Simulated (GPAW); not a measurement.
Runs of GPAW 26.7.0 on Al3Au. It takes space group I4/mmm (No. 139, tetragonal). Conventional cell: a = 4.051 Å, b = 4.051 Å, c = 8.113 Å, α = 90.00°, β = 90.00°, γ = 90.00°. Au (site symmetry 4/mmm) has 12 Al at 2.86 to 2.87 Å as nearest neighbours. Around Al (site symmetry 4/mmm) lie 4 Au at 2.86 Å and 8 Al at 2.87 Å. Around Al (site symmetry -4m2) lie 8 Al at 2.86 to 2.87 Å and 4 Au at 2.87 Å. The cell comes from a database or a generator and needn't be the stable form of this composition.

```tsv
task	level	potentials or basis	cell	k mesh	optimizer	fmax	max steps	convergence	band path	mesh quality	gap on the mesh (eV)	pressure (GPa)	relaxed volume (Å³/atom)
relaxation of cell and atoms	PBEsol+D3(BJ)+ATM	PAW data sets generated in the run's folder for this functional, pw	relaxed	6 × 6 × 6	BFGS	0.02 eV/Å	60	density=1e-05 forces=0.0001	-	coarse	none	0.0	15.75
relaxation of cell and atoms	PBEsol+D3(BJ)	PAW data sets generated in the run's folder for this functional, pw	relaxed	6 × 6 × 6	BFGS	0.02 eV/Å	60	density=1e-05 forces=0.0001	-	coarse	none	0.1	15.65
relaxation of cell and atoms	PBEsol+D3	PAW data sets generated in the run's folder for this functional, pw	relaxed	6 × 6 × 6	BFGS	0.02 eV/Å	60	density=1e-05 forces=0.0001	-	coarse	none	0.0	(b)
relaxation of cell and atoms	PBEsol	PAW data sets generated in the run's folder for this functional, pw	relaxed	6 × 6 × 6	BFGS	0.02 eV/Å	60	density=1e-05 forces=0.0001	-	coarse	none	-0.1	16.27
relaxation of cell and atoms	PBEsol+D4	PAW data sets generated in the run's folder for this functional, pw	relaxed	6 × 6 × 6	BFGS	0.02 eV/Å	60	density=1e-05 forces=0.0001	-	coarse	none	-0.1	15.93
band structure	LDA	the program's PAW data sets (release 1.2.1) made for this functional, pw	as given	8 × 8 × 8	-	-	-	-	GXYSGZS1NPY1Z,XP	not flagged	-	(a)	-
```

Alike in all rows: no spin polarisation; cutoff (eV) 600; smearing fermi-dirac 0.05 eV.

Estimate the missing entries.

(a) -4.6; (b) 15.82.

Caveats: some runs use coarse meshes; with this Au data set, volumes or pressures lay over 1.5 % or 2 GPa off other programs in two to four cells of ten; the real-space grid changes only in steps as the cell moves (some runs); pairwise dispersion overbinds metals, which lowers pressure and volume (some runs); spin-orbit coupling is left out, which moves the levels of the heavy elements (some runs).

A k mesh can miss the band edges, and the runs leave out spin-orbit coupling on Au.

A gap of «none» marks a metal or a gap under the smearing width.

Time and hardware: 6 timed runs behind this (inputs of 4 atoms) took 2.1 to 6.8 min of wall time each (median 3.6 min), on one thread of Arm Neoverse V1 or Arm Neoverse V2. For example: LDA band structure, 2.1 min; PBEsol+D3 cell relaxation, 3.4 min; PBEsol+D3(BJ) cell relaxation, 3.8 min; PBEsol cell relaxation, 4.4 min; PBEsol+D4 cell relaxation, 6.8 min. Each time covers all that its run computed. The hosts were shared, so the times are rough.
